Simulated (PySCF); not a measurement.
**UBLYP/def2-TZVP run of CH5GeO (SMILES [CH3][GeH][OH])**

Aim: the vertical ionisation energy of CH5GeO at UBLYP/def2-TZVP, from 2 runs. Input form: a Python script.

The results are computed with PySCF 2.14.0.

### Step 1. Starting point

CH5GeO: 8 atoms, total charge 0, spin state doublet. SMILES: `[CH3][GeH][OH]`. The shape is that of a PBE0-D4/def2-TZVP optimisation. This is one conformer, not always the lowest.

Bond lengths: C1–Ge2 1.954 Å, Ge2–O3 1.792 Å, C1–H4 1.090 Å, C1–H5 1.092 Å, C1–H6 1.090 Å, Ge2–H7 1.564 Å, O3–H8 0.960 Å. Angles: C1–Ge2–O3 103.5°, C1–Ge2–H7 112.3°, O3–Ge2–H7 107.9°, Ge2–C1–H4 110.3°, Ge2–C1–H5 108.7°, Ge2–C1–H6 109.9°, Ge2–O3–H8 112.7°, H4–C1–H5 109.5°, H4–C1–H6 109.3°, H5–C1–H6 109.1°.

### Step 2. The energy at UBLYP/def2-TZVP

The input, input.xyz:

```xyz
8
CH5GeO
C     -0.669700     0.837400    -0.542800
Ge     0.882200    -0.278900    -0.139000
O      0.160100    -1.768900     0.546400
H     -0.349800     1.807700    -0.923500
H     -1.247600     0.978300     0.373300
H     -1.296000     0.347300    -1.287700
H      1.802100     0.357700     0.954000
H      0.810900    -2.337900     0.963600
```

The input, job.py:

```python
from pyscf import gto, dft

mol = gto.Mole()
mol.atom = 'input.xyz'
mol.max_memory = 1860
mol.spin = 1
mol.basis = 'def2-tzvp'
mol.verbose = 3
mol.build()

mf = dft.UKS(mol)
mf.xc = 'blyp'
mf.grids.level = 5
mf.conv_tol = 1e-10
mf.kernel()
if not mf.converged:
    mf = mf.newton().run(mf.mo_coeff, mf.mo_occ)

e_tot = mf.e_tot
print(f'total energy: {e_tot:.8f} hartree')
```

Run with:

```console
$ OMP_NUM_THREADS=1 python job.py
```

The log of the run:

```text
converged SCF energy = -2193.39396725076  <S^2> = 0.75110366  2S+1 = 2.0011034
total energy: -2193.39396725 hartree
```

Run time: 71 s. Hardware: 1 thread of Arm Neoverse V1, shared host; peak memory 0.94 GiB.

### Step 3. The singlet cation at the same level

The input, job.py:

```python
from pyscf import gto, dft

system = gto.M(
    atom='''
C     -1.265550     1.582457    -1.025743
Ge     1.667116    -0.527045    -0.262672
O      0.302545    -3.342737     1.032546
H     -0.661026     3.416058    -1.745162
H     -2.357622     1.848719     0.705435
H     -2.449085     0.656302    -2.433400
H      3.405475     0.675955     1.802799
H      1.532379    -4.417991     1.820940
''',
    unit='bohr',
    charge=1,
    max_memory=1860,
    verbose=4,
    basis='def2-tzvp',
)

calc0 = dft.RKS(system, xc='blyp')
calc0.conv_tol = 1e-10
calc0.grids.level = 5
calc0.kernel()
if not calc0.converged:
    calc0 = calc0.newton().run(calc0.mo_coeff, calc0.mo_occ)

etot = calc0.e_tot
print('E = %.10f Eh' % etot)
```

Run with:

```console
$ OMP_NUM_THREADS=1 python job.py
```

The log of the run:

```text
PySCF version 2.14.0

[INPUT] num. atoms = 8
[INPUT] num. electrons = 50
[INPUT] charge = 1
[INPUT] spin (= nelec alpha-beta = 2S) = 0
[INPUT] symmetry False subgroup None
[INPUT] Mole.unit = bohr
[INPUT] Symbol           X                Y                Z      unit          X                Y                Z       unit  Magmom
[INPUT]  1 C     -0.669700219280   0.837400181661  -0.542799819861 AA   -1.265550000000   1.582457000000  -1.025743000000 Bohr   0.0
[INPUT]  2 Ge     0.882199795160  -0.278900203129  -0.139000036347 AA    1.667116000000  -0.527045000000  -0.262672000000 Bohr   0.0
[INPUT]  3 O      0.160099919278  -1.768900242499   0.546399812427 AA    0.302545000000  -3.342737000000   1.032546000000 Bohr   0.0
[INPUT]  4 H     -0.349799895026   1.807700044781  -0.923499959764 AA   -0.661026000000   3.416058000000  -1.745162000000 Bohr   0.0
[INPUT]  5 H     -1.247599834364   0.978299964195   0.373300125785 AA   -2.357622000000   1.848719000000   0.705435000000 Bohr   0.0
[INPUT]  6 H     -1.295999969606   0.347300061881  -1.287699825053 AA   -2.449085000000   0.656302000000  -2.433400000000 Bohr   0.0
[INPUT]  7 H      1.802099762358   0.357699981607   0.954000146669 AA    3.405475000000   0.675955000000   1.802799000000 Bohr   0.0
[INPUT]  8 H      0.810900045292  -2.337900155250   0.963599950453 AA    1.532379000000  -4.417991000000   1.820940000000 Bohr   0.0

nuclear repulsion = 196.65270423217
number of shells = 58
number of NR pGTOs = 232
number of NR cGTOs = 140
basis = def2-tzvp
ecp = {}

******** <class 'pyscf.dft.rks.RKS'> ********
method = RKS
initial guess = minao
damping factor = 0
level_shift factor = 0
DIIS = <class 'pyscf.scf.diis.CDIIS'>
diis_start_cycle = 1
diis_space = 8
diis_damp = 0
SCF conv_tol = 1e-10
SCF conv_tol_grad = None
SCF max_cycles = 50
direct_scf = True
direct_scf_tol = 1e-13
XC library pyscf.dft.libxc version 7.0.0
    S. Lehtola, C. Steigemann, M. J.T. Oliveira, and M. A.L. Marques.,  SoftwareX 7, 1–5 (2018)
XC functionals = blyp
    A. D. Becke.,  Phys. Rev. A 38, 3098 (1988)
    C. Lee, W. Yang, and R. G. Parr.,  Phys. Rev. B 37, 785 (1988)
    B. Miehlich, A. Savin, H. Stoll, and H. Preuss.,  Chem. Phys. Lett. 157, 200 (1989)
radial grids:
    Treutler-Ahlrichs [JCP 102, 346 (1995); DOI:10.1063/1.469408] (M4) radial grids

becke partition: Becke, JCP 88, 2547 (1988); DOI:10.1063/1.454033
pruning grids: <function nwchem_prune>
grids dens level: 5
symmetrized grids: False
atomic radii adjust function: <function treutler_atomic_radii_adjust>
small_rho_cutoff = 0
Set gradient conv threshold to 1e-05
Initial guess from minao.
tot grids = 248392
init E= -2192.78456828601
  HOMO = -0.327622507348877  LUMO = -0.16911522053995  gap/eV = 4.31320
cycle= 1 E= -2192.80478735504  delta_E= -0.0202  |g|= 1.41  |ddm|= 2.15
  HOMO = -0.349195937638122  LUMO = -0.290657889588402  gap/eV = 1.59290
cycle= 2 E= -2189.44930567434  delta_E= 3.36  |g|= 3.67  |ddm|= 3.01
  HOMO = -0.476114360950881  LUMO = -0.387238023818597  gap/eV = 2.41845
cycle= 3 E= -2192.89651280605  delta_E= -3.45  |g|= 0.97  |ddm|= 2.66
  HOMO = -0.502995644471184  LUMO = -0.384410531526861  gap/eV = 3.22687
cycle= 4 E= -2193.09988940347  delta_E= -0.203  |g|= 0.213  |ddm|= 0.719
  HOMO = -0.493811822447616  LUMO = -0.40389405163193  gap/eV = 2.44679
cycle= 5 E= -2193.09734089311  delta_E= 0.00255  |g|= 0.226  |ddm|= 0.397
  HOMO = -0.500851334464665  LUMO = -0.401312985272909  gap/eV = 2.70858
cycle= 6 E= -2193.1121171659  delta_E= -0.0148  |g|= 0.0601  |ddm|= 0.203
  HOMO = -0.501345224783063  LUMO = -0.3989643835911  gap/eV = 2.78592
cycle= 7 E= -2193.11313951385  delta_E= -0.00102  |g|= 0.0118  |ddm|= 0.052
  HOMO = -0.5022417286968  LUMO = -0.400012616528514  gap/eV = 2.78180
cycle= 8 E= -2193.11316260463  delta_E= -2.31e-05  |g|= 0.00466  |ddm|= 0.0109
  HOMO = -0.502121156463683  LUMO = -0.399613664317393  gap/eV = 2.78937
cycle= 9 E= -2193.11316964521  delta_E= -7.04e-06  |g|= 0.000982  |ddm|= 0.00535
  HOMO = -0.502097185331652  LUMO = -0.399599691495077  gap/eV = 2.78910
cycle= 10 E= -2193.11316994834  delta_E= -3.03e-07  |g|= 0.000402  |ddm|= 0.00133
  HOMO = -0.502128445703905  LUMO = -0.399600734995595  gap/eV = 2.78992
cycle= 11 E= -2193.11317000292  delta_E= -5.46e-08  |g|= 5.5e-05  |ddm|= 0.000495
  HOMO = -0.502123134181517  LUMO = -0.399598474167767  gap/eV = 2.78984
cycle= 12 E= -2193.11317000372  delta_E= -8.09e-10  |g|= 1.77e-05  |ddm|= 4.99e-05
  HOMO = -0.502123114023033  LUMO = -0.399599261608387  gap/eV = 2.78982
cycle= 13 E= -2193.11317000381  delta_E= -8.55e-11  |g|= 1.61e-06  |ddm|= 1.49e-05
  HOMO = -0.502123221273563  LUMO = -0.399599135838507  gap/eV = 2.78982
Extra cycle  E= -2193.11317000381  delta_E= 2.27e-12  |g|= 4.18e-06  |ddm|= 3.75e-06
converged SCF energy = -2193.11317000381
E = -2193.1131700038 Eh
```

Wall time 39 s (1 thread of Arm Neoverse V1, shared host); peak memory 0.92 GiB.

### Step 4. Outcome

At UBLYP/def2-TZVP:

| quantity | value |
| --- | --- |
| doublet CH5GeO: total energy | -2193.39397 Eh |
| doublet CH5GeO: dipole moment | 0.74 D |
| doublet CH5GeO: HOMO energy (highest over α and β) | -4.36 eV |
| doublet CH5GeO: LUMO energy (lowest over α and β) | -3.31 eV |
| doublet CH5GeO: ⟨S²⟩ | 0.751 |
| singlet cation: total energy | -2193.11317 Eh |
| singlet cation: HOMO energy | -13.66 eV |
| singlet cation: LUMO energy | -10.87 eV |
| singlet cation: HOMO–LUMO gap | 2.79 eV |
| vertical ionisation energy (to the singlet cation) | 7.641 eV |

What this shows: Removing an electron at fixed nuclei costs 7.64 eV (176 kcal/mol). Only the singlet of the ionised species was computed; a triplet could lie lower. Mulliken charges (doublet CH5GeO) run from -0.50 on O3 to +0.31 on Ge2; they depend strongly on the basis.
